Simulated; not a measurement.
# Si7Ge: the cost of one run

Program: an electronic-structure code. Level of theory: DFT PBE, scalar-relativistic, plane waves, PAW. These are calculated values, not measurements.

### Step 1. The starting structure

It takes space group P-43m (No. 215, cubic). The conventional cell has a = 5.465 Å, b = 5.465 Å, c = 5.465 Å, α = 90.00°, β = 90.00°, γ = 90.00°. Si (site symmetry 3m) has 3 Si at 2.36 Å and 1 Ge at 2.39 Å as nearest neighbours. Around Si (site symmetry -42m) lie 4 Si at 2.36 Å. Around Ge (site symmetry -43m) lie 4 Si at 2.39 Å.

Coordinates:

```
CELL_PARAMETERS angstrom
10.93079 0.00000 0.00000
0.00000 10.93079 0.00000
0.00000 0.00000 10.93079
ATOMIC_POSITIONS crystal
Si 0.12631 0.12631 0.12631
Si 0.12631 0.12631 0.62631
Si 0.12631 0.62631 0.12631
Si 0.12631 0.62631 0.62631
Si 0.62631 0.12631 0.12631
Si 0.62631 0.12631 0.62631
Si 0.62631 0.62631 0.12631
Si 0.62631 0.62631 0.62631
Si 0.00000 0.25000 0.25000
Si 0.00000 0.25000 0.75000
Si 0.00000 0.75000 0.25000
Si 0.00000 0.75000 0.75000
Si 0.50000 0.25000 0.25000
Si 0.50000 0.25000 0.75000
Si 0.50000 0.75000 0.25000
Si 0.50000 0.75000 0.75000
Si 0.25000 0.25000 0.00000
Si 0.25000 0.25000 0.50000
Si 0.25000 0.75000 0.00000
Si 0.25000 0.75000 0.50000
Si 0.75000 0.25000 0.00000
Si 0.75000 0.25000 0.50000
Si 0.75000 0.75000 0.00000
Si 0.75000 0.75000 0.50000
Si 0.25000 0.00000 0.25000
Si 0.25000 0.00000 0.75000
Si 0.25000 0.50000 0.25000
Si 0.25000 0.50000 0.75000
Si 0.75000 0.00000 0.25000
Si 0.75000 0.00000 0.75000
Si 0.75000 0.50000 0.25000
Si 0.75000 0.50000 0.75000
Si 0.37369 0.12631 0.37369
Si 0.37369 0.12631 0.87369
Si 0.37369 0.62631 0.37369
Si 0.37369 0.62631 0.87369
Si 0.87369 0.12631 0.37369
Si 0.87369 0.12631 0.87369
Si 0.87369 0.62631 0.37369
Si 0.87369 0.62631 0.87369
Si 0.37369 0.37369 0.12631
Si 0.37369 0.37369 0.62631
Si 0.37369 0.87369 0.12631
Si 0.37369 0.87369 0.62631
Si 0.87369 0.37369 0.12631
Si 0.87369 0.37369 0.62631
Si 0.87369 0.87369 0.12631
Si 0.87369 0.87369 0.62631
Si 0.12631 0.37369 0.37369
Si 0.12631 0.37369 0.87369
Si 0.12631 0.87369 0.37369
Si 0.12631 0.87369 0.87369
Si 0.62631 0.37369 0.37369
Si 0.62631 0.37369 0.87369
Si 0.62631 0.87369 0.37369
Si 0.62631 0.87369 0.87369
Ge 0.00000 0.00000 0.00000
Ge 0.00000 0.00000 0.50000
Ge 0.00000 0.50000 0.00000
Ge 0.00000 0.50000 0.50000
Ge 0.50000 0.00000 0.00000
Ge 0.50000 0.00000 0.50000
Ge 0.50000 0.50000 0.00000
Ge 0.50000 0.50000 0.50000
```

The runs take a perfect supercell of 64 atoms; the defect goes to fractional position (0.250, 0.667, 0.250).

### Step 2. The perfect supercell

Contents of input.yaml:

```yaml
crystal:
  lattice:
    - [10.93079, 0.0, 0.0]
    - [0.0, 10.93079, 0.0]
    - [0.0, 0.0, 10.93079]
  atoms:
    - { symbol: Si, position: [0.126308, 0.126308, 0.126308] }
    - { symbol: Si, position: [0.126308, 0.126308, 0.626308] }
    - { symbol: Si, position: [0.126308, 0.626308, 0.126308] }
    - { symbol: Si, position: [0.126308, 0.626308, 0.626308] }
    - { symbol: Si, position: [0.626308, 0.126308, 0.126308] }
    - { symbol: Si, position: [0.626308, 0.126308, 0.626308] }
    - { symbol: Si, position: [0.626308, 0.626308, 0.126308] }
    - { symbol: Si, position: [0.626308, 0.626308, 0.626308] }
    - { symbol: Si, position: [0.0, 0.25, 0.25] }
    - { symbol: Si, position: [0.0, 0.25, 0.75] }
    - { symbol: Si, position: [0.0, 0.75, 0.25] }
    - { symbol: Si, position: [0.0, 0.75, 0.75] }
    - { symbol: Si, position: [0.5, 0.25, 0.25] }
    - { symbol: Si, position: [0.5, 0.25, 0.75] }
    - { symbol: Si, position: [0.5, 0.75, 0.25] }
    - { symbol: Si, position: [0.5, 0.75, 0.75] }
    - { symbol: Si, position: [0.25, 0.25, 0.0] }
    - { symbol: Si, position: [0.25, 0.25, 0.5] }
    - { symbol: Si, position: [0.25, 0.75, 0.0] }
    - { symbol: Si, position: [0.25, 0.75, 0.5] }
    - { symbol: Si, position: [0.75, 0.25, 0.0] }
    - { symbol: Si, position: [0.75, 0.25, 0.5] }
    - { symbol: Si, position: [0.75, 0.75, 0.0] }
    - { symbol: Si, position: [0.75, 0.75, 0.5] }
    - { symbol: Si, position: [0.25, 0.0, 0.25] }
    - { symbol: Si, position: [0.25, 0.0, 0.75] }
    - { symbol: Si, position: [0.25, 0.5, 0.25] }
    - { symbol: Si, position: [0.25, 0.5, 0.75] }
    - { symbol: Si, position: [0.75, 0.0, 0.25] }
    - { symbol: Si, position: [0.75, 0.0, 0.75] }
    - { symbol: Si, position: [0.75, 0.5, 0.25] }
    - { symbol: Si, position: [0.75, 0.5, 0.75] }
    - { symbol: Si, position: [0.373692, 0.126308, 0.373692] }
    - { symbol: Si, position: [0.373692, 0.126308, 0.873692] }
    - { symbol: Si, position: [0.373692, 0.626308, 0.373692] }
    - { symbol: Si, position: [0.373692, 0.626308, 0.873692] }
    - { symbol: Si, position: [0.873692, 0.126308, 0.373692] }
    - { symbol: Si, position: [0.873692, 0.126308, 0.873692] }
    - { symbol: Si, position: [0.873692, 0.626308, 0.373692] }
    - { symbol: Si, position: [0.873692, 0.626308, 0.873692] }
    - { symbol: Si, position: [0.373692, 0.373692, 0.126308] }
    - { symbol: Si, position: [0.373692, 0.373692, 0.626308] }
    - { symbol: Si, position: [0.373692, 0.873692, 0.126308] }
    - { symbol: Si, position: [0.373692, 0.873692, 0.626308] }
    - { symbol: Si, position: [0.873692, 0.373692, 0.126308] }
    - { symbol: Si, position: [0.873692, 0.373692, 0.626308] }
    - { symbol: Si, position: [0.873692, 0.873692, 0.126308] }
    - { symbol: Si, position: [0.873692, 0.873692, 0.626308] }
    - { symbol: Si, position: [0.126308, 0.373692, 0.373692] }
    - { symbol: Si, position: [0.126308, 0.373692, 0.873692] }
    - { symbol: Si, position: [0.126308, 0.873692, 0.373692] }
    - { symbol: Si, position: [0.126308, 0.873692, 0.873692] }
    - { symbol: Si, position: [0.626308, 0.373692, 0.373692] }
    - { symbol: Si, position: [0.626308, 0.373692, 0.873692] }
    - { symbol: Si, position: [0.626308, 0.873692, 0.373692] }
    - { symbol: Si, position: [0.626308, 0.873692, 0.873692] }
    - { symbol: Ge, position: [0.0, 0.0, 0.0] }
    - { symbol: Ge, position: [0.0, 0.0, 0.5] }
    - { symbol: Ge, position: [0.0, 0.5, 0.0] }
    - { symbol: Ge, position: [0.0, 0.5, 0.5] }
    - { symbol: Ge, position: [0.5, 0.0, 0.0] }
    - { symbol: Ge, position: [0.5, 0.0, 0.5] }
    - { symbol: Ge, position: [0.5, 0.5, 0.0] }
    - { symbol: Ge, position: [0.5, 0.5, 0.5] }
basis:
  ecutwfc: 420
  fft_grid_basis: typed
kpoints:
  mp_grid: { grid: [1, 1, 1] }
hamiltonian:
  xc: pbe
  pseudopotentials: { kind: paw }
scf:
  occupations: { method: gaussian, width: 0.05 }
output:
  forces: true
  stress: false
  eigenvalues: true
  bader: false
  write_density: true
  volumetric_format: npy
```

The run is started by

```console
> dft run input.yaml --threads 8 --pin off --max-ram 16384MiB --backend cpu --events-out ev --progress --plain --runs-dir out
```

Q: Estimate wall time and peak memory on 8 threads of Arm Neoverse V2, shared host.

About 4.5 s, with a peak of 1.2 GiB.
